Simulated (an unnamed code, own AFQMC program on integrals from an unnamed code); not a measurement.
# InH3+ (doublet): quantum Monte Carlo beside coupled cluster at distance In1–H3 = 1.337 Å, def2-SVP

How near does AFQMC come to the top of the ladder for InH3+ (doublet)?

Program: unnamed code, Gaussian basis, and an in-house AFQMC program on its integrals; all values are calculated. Level of theory: def2-SVP, frozen cores. These are calculated values, not measurements.

To be run: Full CI; PBE (unrestricted); r2SCAN (unrestricted); PBE0 (unrestricted); B3LYP (unrestricted); wB97M-V (unrestricted); B2PLYP (unrestricted); CCSD(T) on UHF; Full CI; Full CI (quartet); CCSDT(Q) on UHF; CCSDTQ on UHF; Phaseless AFQMC, CISD trial on UHF.

3 further runs of the same task are left out: 3 that didn't finish.

### 1 The geometry

The geometry derives from a PBE0/def2-TZVP stationary point (not a proven minimum). One bond is set to the value named and the two fragments are kept rigid. No spin-orbit coupling is included. Elements past krypton take def2 core potentials.

4 atoms, charge 1, spin multiplicity 2.

Atoms are counted from 1 here; the program's logs count them from 0.

Bond lengths: In1–H3 1.337 Å, In1–H4 1.668 Å. Angles: H3–In1–H4 174.7°.

Geometry (Å):

```xyz
4

In    0.00000   -0.01900   -0.00228
H     0.00000    2.33284   -0.07126
H     0.00000   -0.11957   -1.33549
H     0.00000   -0.04855    1.66585
```

### 2 Full CI

in.yaml

```yaml
crystal:
  periodic: [false, false, false]
  atoms:
    - {symbol: In, position_ang: [0.000000, -0.019003, -0.002275]}
    - {symbol: H, position_ang: [0.000000, 2.332836, -0.071263]}
    - {symbol: H, position_ang: [0.000000, -0.119568, -1.335487]}
    - {symbol: H, position_ang: [0.000000, -0.048549, 1.665847]}
basis:
  gaussian: {orbitals: def2-SVP}
total_charge: 1
magnetization: {spin_polarized: false, initial_magnetization: 1}
correlation: {method: fci, electrons: outside_noble_gas}
```

On the command line:

```sh
$ dft run in.yaml --threads 1 --pin off --events-out ev --progress --plain --max-ram 24576MiB --backend cuda --devices 0, --max-vram 18GiB
```

The program printed:

```text
Functional definition: HF
  name "HF"
  cite "Fock, Z. Phys. 61, 126 (1930) doi:10.1007/BF01340294"
  parent pbe
  exchange = exact_x
  correlation = 0
866 factors; integrals over basis functions are off by at most 2.4e-7 eV
mean field evaluation 1: about -5183.8287 eV, gradient 8.8e0 eV
mean field evaluation 2: about -5183.8498 eV, gradient 8.9e0 eV
mean field evaluation 4: about -5184.7425 eV, gradient 4.0e-1 eV
mean field evaluation 8: about -5184.7435 eV, gradient 1.1e-4 eV
mean field -5184.74347950 eV, -190.5358085263 hartree, gradient 2.7e-6 eV, S^2 0.750000; 0 other end points of the search recorded, 0 dependent functions left out
mean field evaluation 16: about -5184.7452 eV, gradient 5.6e-1 eV
9 core orbitals not correlated: weight in the atoms' cores, before any rotation towards them, 0.978 or more for the frozen orbitals, at most 0.016 for the correlated occupied ones
reference -5184.74347950 eV, -190.5358085263 hartree; 3, 2 occupied and 29, 30 virtual orbitals, 866 factors
state -5186.43683844 eV, -190.5980383195 hartree
Total energy: -5186.43683844 eV, -190.5980383195 hartree
```

Wall time 16 s (1 × NVIDIA H100 80GB HBM3 with 1 thread of AMD EPYC 7R13 (Zen 3), shared host); peak host memory 0.78 GiB.

From the report: 1,254,272 determinants, symmetry A'.

### 3 PBE (unrestricted)

Changes to in.yaml since step 2:

```diff
@@ -10,3 +10,4 @@
 total_charge: 1
-magnetization: {spin_polarized: false, initial_magnetization: 1}
-correlation: {method: fci, electrons: outside_noble_gas}
+magnetization: {spin_polarized: true, initial_magnetization: 1}
+hamiltonian: {xc: {name: PBE}}
+output: {orbitals: {seedname: orbitals}}
```

On the command line:

```sh
$ dft run in.yaml --threads 1 --pin off --events-out ev --progress --plain --max-ram 8192MiB --backend cpu
```

The program printed:

```text
Functional definition: PBE
  name "PBE"
  cite "Perdew, Burke & Ernzerhof, Phys. Rev. Lett. 77, 3865 (1996) doi:10.1103/PhysRevLett.77.3865"
  parent pbe
  parameter kappa = 0.804
  parameter beta = 0.06672455060314922
  exchange = pbe_x(kappa = kappa, mu = beta*pi^2/3)
  correlation = pbe_c(beta = beta)
490 factors; their error is unknown
mean field evaluation 1: about -5209.0686 eV, gradient 1.2e1 eV
mean field evaluation 2: about -5209.8888 eV, gradient 6.3e0 eV
mean field evaluation 4: about -5210.2110 eV, gradient 2.0e-1 eV
mean field evaluation 8: about -5210.2085 eV, gradient 1.2e-2 eV
mean field -5210.20847194 eV, -191.4716297377 hartree, gradient 9.5e-6 eV, S^2 0.750993; 0 other end points of the search recorded, 0 dependent functions left out
reference -5210.20851495 eV, -191.4716313184 hartree; 12, 11 occupied and 29, 30 virtual orbitals, 490 factors
Total energy: -5210.20851495 eV, -191.4716313184 hartree
```

Wall time 0.69 s (1 thread of AMD EPYC 7R13 (Zen 3), shared host); peak memory 0.73 GiB.

From the report: ⟨S²⟩ of the determinant 0.751 (pure doublet: 0.75).

### 4 r2SCAN (unrestricted)

Changes to in.yaml since step 3:

```diff
@@ -11,3 +11,2 @@
 magnetization: {spin_polarized: true, initial_magnetization: 1}
-hamiltonian: {xc: {name: PBE}}
-output: {orbitals: {seedname: orbitals}}
+hamiltonian: {xc: {name: r2SCAN}}
```

The command is unchanged.

The program printed:

```text
Functional definition: r2SCAN
  name "r2SCAN"
  cite "Furness, Kaplan, Ning, Perdew & Sun, J. Phys. Chem. Lett. 11, 8208 (2020) doi:10.1021/acs.jpclett.0c02405"
  cite "Furness, Kaplan, Ning, Perdew & Sun, J. Phys. Chem. Lett. 11, 9248 (2020) doi:10.1021/acs.jpclett.0c03077"
  parent r2scan
  parameter k0 = 0.174
  parameter k1 = 0.065
  parameter a1 = 4.9479
  exchange = r2scan_x(k0 = k0, k1 = k1, a1 = a1)
  correlation = r2scan_c
490 factors; their error is unknown
mean field evaluation 1: about -5211.4440 eV, gradient 9.6e0 eV
mean field evaluation 2: about -5212.1078 eV, gradient 4.3e0 eV
mean field evaluation 4: about -5212.2603 eV, gradient 1.7e-1 eV
mean field evaluation 8: about -5212.2585 eV, gradient 1.5e-2 eV
mean field evaluation 16: about -5212.2585 eV, gradient 1.6e-5 eV
mean field -5212.25847678 eV, -191.5469660259 hartree, gradient 1.6e-5 eV, S^2 0.751705; 0 other end points of the search recorded, 0 dependent functions left out
reference -5212.25849212 eV, -191.5469665898 hartree; 12, 11 occupied and 29, 30 virtual orbitals, 490 factors
Total energy: -5212.25849212 eV, -191.5469665898 hartree
```

Run time: 1.4 s. Hardware: 1 thread of AMD EPYC 7R13 (Zen 3), shared host; peak memory 0.73 GiB.

From the report: ⟨S²⟩ of the determinant 0.752 (pure doublet: 0.75).

### 5 PBE0 (unrestricted)

Changes to in.yaml since step 4:

```diff
@@ -11,2 +11,3 @@
 magnetization: {spin_polarized: true, initial_magnetization: 1}
-hamiltonian: {xc: {name: r2SCAN}}
+hamiltonian: {xc: {name: PBE0}}
+output: {orbitals: {seedname: orbitals}}
```

The command is unchanged.

The program printed:

```text
Functional definition: PBE0
  name "PBE0"
  cite "Adamo & Barone, J. Chem. Phys. 110, 6158 (1999) doi:10.1063/1.478522"
  cite "Perdew, Burke & Ernzerhof, Phys. Rev. Lett. 77, 3865 (1996) doi:10.1103/PhysRevLett.77.3865"
  parent pbe
  parameter a = 0.25
  parameter kappa = 0.804
  parameter beta = 0.06672455060314922
  exchange = (1 - a)*pbe_x(kappa = kappa, mu = beta*pi^2/3) + a*exact_x
  correlation = pbe_c(beta = beta)
492 factors; integrals over basis functions are off by at most 6.8e-4 eV
mean field evaluation 1: about -5209.6111 eV, gradient 8.5e0 eV
mean field evaluation 2: about -5210.2201 eV, gradient 2.6e0 eV
mean field evaluation 4: about -5210.2759 eV, gradient 5.1e-1 eV
mean field evaluation 8: about -5210.3025 eV, gradient 2.7e-2 eV
mean field evaluation 16: about -5210.3025 eV, gradient 9.3e-6 eV
mean field -5210.30247935 eV, -191.4750844464 hartree, gradient 9.8e-6 eV, S^2 0.751273; 0 other end points of the search recorded, 0 dependent functions left out
reference -5210.30251059 eV, -191.4750855943 hartree; 12, 11 occupied and 29, 30 virtual orbitals, 492 factors
Total energy: -5210.30251059 eV, -191.4750855943 hartree
```

Wall time 0.96 s (1 thread of AMD EPYC 7R13 (Zen 3), shared host); peak memory 0.73 GiB.

From the report: ⟨S²⟩ of the determinant 0.751 (pure doublet: 0.75).

### 6 B3LYP (unrestricted)

Changes to in.yaml since step 5:

```diff
@@ -11,3 +11,2 @@
 magnetization: {spin_polarized: true, initial_magnetization: 1}
-hamiltonian: {xc: {name: PBE0}}
-output: {orbitals: {seedname: orbitals}}
+hamiltonian: {xc: {name: B3LYP}}
```

Launched as before.

The program printed:

```text
Functional definition: B3LYP
  name "B3LYP"
  cite "Stephens, Devlin, Chabalowski & Frisch, J. Phys. Chem. 98, 11623 (1994) doi:10.1021/j100096a001"
  cite "Becke, Phys. Rev. A 38, 3098 (1988) doi:10.1103/PhysRevA.38.3098"
  cite "Lee, Yang & Parr, Phys. Rev. B 37, 785 (1988) doi:10.1103/PhysRevB.37.785"
  cite "Vosko, Wilk & Nusair, Can. J. Phys. 58, 1200 (1980) doi:10.1139/p80-159"
  parameter a0 = 0.2
  parameter ax = 0.72
  parameter ac = 0.81
  exchange = (1 - a0 - ax)*slater_x + ax*b88_x + a0*exact_x
  correlation = (1 - ac)*vwn_rpa_c + ac*lyp_c
492 factors; integrals over basis functions are off by at most 6.8e-4 eV
mean field evaluation 1: about -5211.5549 eV, gradient 9.3e0 eV
mean field evaluation 2: about -5212.2014 eV, gradient 3.3e0 eV
mean field evaluation 4: about -5212.2876 eV, gradient 5.3e-1 eV
mean field evaluation 8: about -5212.3094 eV, gradient 2.7e-2 eV
mean field evaluation 16: about -5212.3094 eV, gradient 7.5e-5 eV
mean field -5212.30944691 eV, -191.5488391438 hartree, gradient 7.5e-5 eV, S^2 0.751315; 0 other end points of the search recorded, 0 dependent functions left out
reference -5212.30966955 eV, -191.5488473255 hartree; 12, 11 occupied and 29, 30 virtual orbitals, 492 factors
Total energy: -5212.30966955 eV, -191.5488473255 hartree
```

Wall time 1 s (1 thread of AMD EPYC 7R13 (Zen 3), shared host); peak memory 0.73 GiB.

From the report: ⟨S²⟩ of the determinant 0.751 (pure doublet: 0.75).

### 7 wB97M-V (unrestricted)

Changes to in.yaml since step 6:

```diff
@@ -11,2 +11,3 @@
 magnetization: {spin_polarized: true, initial_magnetization: 1}
-hamiltonian: {xc: {name: B3LYP}}
+hamiltonian: {xc: {name: wB97M-V}}
+output: {orbitals: {seedname: orbitals}}
```

Launched as before.

The program printed:

```text
Functional definition: wB97M-V
  name "wB97M-V"
  cite "Mardirossian & Head-Gordon, J. Chem. Phys. 144, 214110 (2016) doi:10.1063/1.4952647"
  cite "Becke, J. Chem. Phys. 107, 8554 (1997) doi:10.1063/1.475007"
  cite "Vydrov & Van Voorhis, J. Chem. Phys. 133, 244103 (2010) doi:10.1063/1.3521275"
  # Of w^i u^j: cxij and so on, Table III.
  parameter omega = 0.3/bohr
  parameter cx = 0.15
  parameter cx01 = 1.007
  parameter cx10 = 0.259
  parameter css00 = 0.443
  parameter css04 = -1.437
  parameter css10 = -4.535
  parameter css20 = -3.390
  parameter css43 = 4.278
  parameter cos00 = 1.000
  parameter cos10 = 1.358
  parameter cos20 = 2.924
  parameter cos21 = -8.812
  parameter cos60 = -1.390
  parameter cos61 = 9.142
  parameter b = 6.0
  parameter c = 0.01
  gx(w, u) = 1 - cx + cx01*u + cx10*w
  gss(w, u) = css00 + css04*u^4 + css10*w + css20*w^2 + css43*w^4*u^3
  gos(w, u) = cos00 + cos10*w + (cos20 + cos21*u)*w^2 + (cos60 + cos61*u)*w^6
  exchange = spin_sum(e_x_unif_sr(omega)*gx(b97_w, b97_u_x)) + cx*exact_x_sr(omega) + exact_x_lr(omega)
  correlation = spin_sum(e_c_pw_mod_same_spin*gss(b97_w, b97_u_same))
      + integral(e_c_pw_mod_opposite_spin*gos(b97_w_opposite, b97_u_opposite)) + vv10(b, c)
492 factors; integrals over basis functions are off by at most 6.8e-4 eV
145 factors; integrals over basis functions are off by at most 1.3e-5 eV
mean field evaluation 1: about -5207.9855 eV, gradient 6.5e0 eV
mean field evaluation 2: about -5208.3955 eV, gradient 1.3e0 eV
mean field evaluation 4: about -5208.4370 eV, gradient 5.5e-1 eV
mean field evaluation 8: about -5208.4431 eV, gradient 1.5e-2 eV
mean field evaluation 16: about -5208.4431 eV, gradient 2.0e-5 eV
mean field -5208.44311495 eV, -191.4067540650 hartree, gradient 2.0e-5 eV, S^2 0.751268; 0 other end points of the search recorded, 0 dependent functions left out
reference -5208.44316456 eV, -191.4067558880 hartree; 12, 11 occupied and 29, 30 virtual orbitals, 492 factors
Total energy: -5208.44316456 eV, -191.4067558880 hartree
```

Wall time 3.5 s (1 thread of AMD EPYC 7R13 (Zen 3), shared host); peak memory 0.73 GiB.

From the report: ⟨S²⟩ of the determinant 0.751 (pure doublet: 0.75).

### 8 B2PLYP (unrestricted)

Changes to in.yaml since step 7:

```diff
@@ -11,3 +11,3 @@
 magnetization: {spin_polarized: true, initial_magnetization: 1}
-hamiltonian: {xc: {name: wB97M-V}}
-output: {orbitals: {seedname: orbitals}}
+hamiltonian: {xc: {name: B2PLYP}}
+correlation: {electrons: outside_noble_gas}
```

Launched as before.

The program printed:

```text
Functional definition: B2PLYP
  name "B2PLYP"
  cite "Grimme, J. Chem. Phys. 124, 034108 (2006) doi:10.1063/1.2148954"
  cite "Becke, Phys. Rev. A 38, 3098 (1988) doi:10.1103/PhysRevA.38.3098"
  cite "Lee, Yang & Parr, Phys. Rev. B 37, 785 (1988) doi:10.1103/PhysRevB.37.785"
  parameter a = 0.53
  parameter c = 0.27
  exchange = (1 - a)*b88_x + a*exact_x
  correlation = (1 - c)*lyp_c + c*(mp2_os + mp2_ss)
492 factors; integrals over basis functions are off by at most 6.8e-4 eV
mean field evaluation 1: about -5201.4454 eV, gradient 6.7e0 eV
mean field evaluation 2: about -5201.4575 eV, gradient 6.7e0 eV
mean field evaluation 4: about -5201.9590 eV, gradient 4.2e-1 eV
mean field evaluation 8: about -5201.9627 eV, gradient 3.9e-2 eV
mean field evaluation 16: about -5201.9627 eV, gradient 7.3e-5 eV
mean field -5201.96271034 eV, -191.1686035880 hartree, gradient 3.7e-6 eV, S^2 0.751706; 0 other end points of the search recorded, 0 dependent functions left out
9 core orbitals not correlated: weight in the atoms' cores, before any rotation towards them, 0.973 or more for the frozen orbitals, at most 0.018 for the correlated occupied ones
reference -5201.96284924 eV, -191.1686086924 hartree; 3, 2 occupied and 29, 30 virtual orbitals, 492 factors
second order -1.58622830 eV of doubles, -0.00000000 eV of singles
Total energy: -5202.39113088 eV, -191.1843477524 hartree
```

Run time: 1.1 s. Hardware: 1 thread of AMD EPYC 7R13 (Zen 3), shared host; peak memory 0.73 GiB.

From the report: ⟨S²⟩ of the determinant 0.752 (pure doublet: 0.75).

### 9 CCSD(T) on UHF

Changes to in.yaml since step 8:

```diff
@@ -11,3 +11,2 @@
 magnetization: {spin_polarized: true, initial_magnetization: 1}
-hamiltonian: {xc: {name: B2PLYP}}
-correlation: {electrons: outside_noble_gas}
+correlation: {method: ccsd_t, electrons: outside_noble_gas, hamiltonian_folder: ham}
```

On the command line:

```sh
$ dft run in.yaml --threads 1 --pin off --events-out ev --progress --plain --max-ram 24576MiB --backend cuda --devices 0, --max-vram 18GiB
```

The program printed:

```text
Functional definition: HF
  name "HF"
  cite "Fock, Z. Phys. 61, 126 (1930) doi:10.1007/BF01340294"
  parent pbe
  exchange = exact_x
  correlation = 0
492 factors; integrals over basis functions are off by at most 6.8e-4 eV
mean field evaluation 1: about -5183.9130 eV, gradient 7.2e0 eV
mean field evaluation 2: about -5183.9323 eV, gradient 7.2e0 eV
mean field evaluation 4: about -5184.7451 eV, gradient 5.6e-1 eV
mean field evaluation 8: about -5184.7520 eV, gradient 7.6e-2 eV
mean field evaluation 16: about -5184.5928 eV, gradient 2.7e0 eV
mean field -5184.75219432 eV, -190.5361287899 hartree, gradient 2.9e-6 eV, S^2 0.751490; 0 other end points of the search recorded, 0 dependent functions left out
9 core orbitals not correlated: weight in the atoms' cores, before any rotation towards them, 0.977 or more for the frozen orbitals, at most 0.016 for the correlated occupied ones
reference -5184.75219432 eV, -190.5361287899 hartree; 3, 2 occupied and 29, 30 virtual orbitals, 492 factors
second order -1.25840586 eV of doubles, -0.00000000 eV of singles
cycle   1  -1.54106360 eV  change   -2.8e-1 eV  update   4.1e-2
cycle   2  -1.65895431 eV  change   -1.2e-1 eV  update   1.6e-2
cycle   3  -1.66356603 eV  change   -4.6e-3 eV  update   4.7e-3
cycle   4  -1.66427819 eV  change   -7.1e-4 eV  update   1.7e-3
cycle   5  -1.66437948 eV  change   -1.0e-4 eV  update   8.5e-4
cycle   6  -1.66445938 eV  change   -8.0e-5 eV  update   3.4e-4
cycle   7  -1.66456605 eV  change   -1.1e-4 eV  update   1.1e-4
cycle   8  -1.66454382 eV  change    2.2e-5 eV  update   3.9e-5
cycle   9  -1.66453506 eV  change    8.8e-6 eV  update   2.1e-5
cycle  10  -1.66454003 eV  change   -5.0e-6 eV  update   9.6e-6
cycle  11  -1.66454179 eV  change   -1.8e-6 eV  update   3.2e-6
perturbative correction -0.01528621 eV, -0.0005617580 hartree
Total energy: -5186.43202232 eV, -190.5978613304 hartree
```

It took 14 s on 1 × NVIDIA H100 80GB HBM3 with 1 thread of AMD EPYC 7R13 (Zen 3), shared host; peak host memory 0.82 GiB.

From the report: ⟨S²⟩ of the determinant 0.751 (pure doublet: 0.75); correlation -1.6798 eV; T1 0.010; largest double amplitude 0.05.

This run also writes the integrals to the folder ham.

### 10 Full CI

in.yaml

```yaml
hamiltonian:
  integrals:
    folder: ../ham
correlation: {method: fci}
```

Same command.

The program printed:

```text
Functional definition: HF
  name "HF"
  cite "Fock, Z. Phys. 61, 126 (1930) doi:10.1007/BF01340294"
  parent pbe
  exchange = exact_x
  correlation = 0
reference -5184.75219432 eV, -190.5361287899 hartree; 3, 2 occupied and 29, 30 virtual orbitals, 492 factors
state -5186.43849140 eV, -190.5980990645 hartree
Total energy: -5186.43849140 eV, -190.5980990645 hartree
```

It took 12 s on 1 × NVIDIA H100 80GB HBM3 with 1 thread of AMD EPYC 7R13 (Zen 3), shared host; peak host memory 0.73 GiB.

From the report: 1,254,272 determinants.

### 11 Full CI (quartet)

in.yaml

```yaml
crystal:
  periodic: [false, false, false]
  atoms:
    - {symbol: In, position_ang: [0.000000, -0.019003, -0.002275]}
    - {symbol: H, position_ang: [0.000000, 2.332836, -0.071263]}
    - {symbol: H, position_ang: [0.000000, -0.119568, -1.335487]}
    - {symbol: H, position_ang: [0.000000, -0.048549, 1.665847]}
basis:
  gaussian: {orbitals: def2-SVP}
total_charge: 1
magnetization: {spin_polarized: false, initial_magnetization: 3}
correlation: {method: fci, electrons: outside_noble_gas}
```

Same command.

The program printed:

```text
Functional definition: HF
  name "HF"
  cite "Fock, Z. Phys. 61, 126 (1930) doi:10.1007/BF01340294"
  parent pbe
  exchange = exact_x
  correlation = 0
867 factors; integrals over basis functions are off by at most 2.4e-7 eV
mean field evaluation 1: about -5177.4055 eV, gradient 8.7e0 eV
mean field evaluation 2: about -5177.4394 eV, gradient 8.7e0 eV
mean field evaluation 4: about -5178.5909 eV, gradient 2.7e0 eV
mean field evaluation 8: about -5178.7678 eV, gradient 9.7e-1 eV
mean field evaluation 16: about -5178.7746 eV, gradient 1.5e-6 eV
mean field evaluation 32: about -5177.8669 eV, gradient 3.9e-2 eV
mean field evaluation 64: about -5177.9428 eV, gradient 4.1e0 eV
mean field -5178.77464636 eV, -190.3164579541 hartree, gradient 1.5e-6 eV, S^2 3.750000; 9 other end points of the search recorded, 0 dependent functions left out
mean field evaluation 96: about -5178.7929 eV, gradient 6.1e-1 eV
mean field evaluation 128: about -5178.4121 eV, gradient 1.4e0 eV
determinant -5178.77464636 eV, -190.3164579541 hartree, with singles and doubles -5180.09213594 eV, -190.3648748032 hartree
determinant -5177.86688792 eV, -190.2830984467 hartree, with singles and doubles -5179.15746213 eV, -190.3305261741 hartree
9 core orbitals not correlated: weight in the atoms' cores, before any rotation towards them, 0.981 or more for the frozen orbitals, at most 0.014 for the correlated occupied ones
reference -5178.77464636 eV, -190.3164579541 hartree; 4, 1 occupied and 28, 31 virtual orbitals, 867 factors
state -5180.16624254 eV, -190.3675981706 hartree
Total energy: -5180.16624254 eV, -190.3675981706 hartree
```

Run time: 26 s. Hardware: 1 × NVIDIA H100 80GB HBM3 with 1 thread of AMD EPYC 7R13 (Zen 3), shared host; peak host memory 0.86 GiB.

From the report: 568,256 determinants, symmetry A''.

### 12 CCSDT(Q) on UHF

Changes to in.yaml since step 11:

```diff
@@ -10,3 +10,3 @@
 total_charge: 1
-magnetization: {spin_polarized: false, initial_magnetization: 3}
-correlation: {method: fci, electrons: outside_noble_gas}
+magnetization: {spin_polarized: true, initial_magnetization: 1}
+correlation: {method: ccsdt_q, electrons: outside_noble_gas}
```

Same command.

The program printed:

```text
Functional definition: HF
  name "HF"
  cite "Fock, Z. Phys. 61, 126 (1930) doi:10.1007/BF01340294"
  parent pbe
  exchange = exact_x
  correlation = 0
866 factors; integrals over basis functions are off by at most 2.4e-7 eV
mean field evaluation 1: about -5183.9110 eV, gradient 7.2e0 eV
mean field evaluation 2: about -5183.9319 eV, gradient 7.2e0 eV
mean field evaluation 4: about -5184.7452 eV, gradient 5.6e-1 eV
mean field evaluation 8: about -5184.7521 eV, gradient 7.6e-2 eV
mean field evaluation 16: about -5184.5910 eV, gradient 2.7e0 eV
mean field -5184.75227186 eV, -190.5361316395 hartree, gradient 8.4e-7 eV, S^2 0.751490; 0 other end points of the search recorded, 0 dependent functions left out
9 core orbitals not correlated: weight in the atoms' cores, before any rotation towards them, 0.977 or more for the frozen orbitals, at most 0.016 for the correlated occupied ones
reference -5184.75227186 eV, -190.5361316395 hartree; 3, 2 occupied and 29, 30 virtual orbitals, 866 factors
second order -1.25842030 eV of doubles, -0.00000000 eV of singles
cycle   1  -1.54107462 eV  change   -2.8e-1 eV  update   4.3e-2
cycle   2  -1.67488959 eV  change   -1.3e-1 eV  update   1.8e-2
cycle   3  -1.68372335 eV  change   -8.8e-3 eV  update   5.7e-3
cycle   4  -1.68565270 eV  change   -1.9e-3 eV  update   2.4e-3
cycle   5  -1.68551762 eV  change    1.4e-4 eV  update   1.2e-3
cycle   6  -1.68569277 eV  change   -1.8e-4 eV  update   5.4e-4
cycle   7  -1.68589278 eV  change   -2.0e-4 eV  update   2.1e-4
cycle   8  -1.68587911 eV  change    1.4e-5 eV  update   8.6e-5
cycle   9  -1.68584908 eV  change    3.0e-5 eV  update   4.3e-5
cycle  10  -1.68586132 eV  change   -1.2e-5 eV  update   2.3e-5
cycle  11  -1.68586327 eV  change   -2.0e-6 eV  update   9.3e-6
cycle  12  -1.68586304 eV  change    2.3e-7 eV  update   3.5e-6
cycle  13  -1.68586078 eV  change    2.3e-6 eV  update   1.3e-6
cycle  14  -1.68586061 eV  change    1.7e-7 eV  update   5.1e-7
perturbative correction -0.00030571 eV, -0.0000112346 hartree
Total energy: -5186.43843818 eV, -190.5980971087 hartree
```

It took 11 s on 1 × NVIDIA H100 80GB HBM3 with 1 thread of AMD EPYC 7R13 (Zen 3), shared host; peak host memory 0.82 GiB.

From the report: ⟨S²⟩ of the determinant 0.751 (pure doublet: 0.75); correlation -1.6862 eV; T1 0.011; largest double amplitude 0.05.

(Continued in part 2 of 2.)
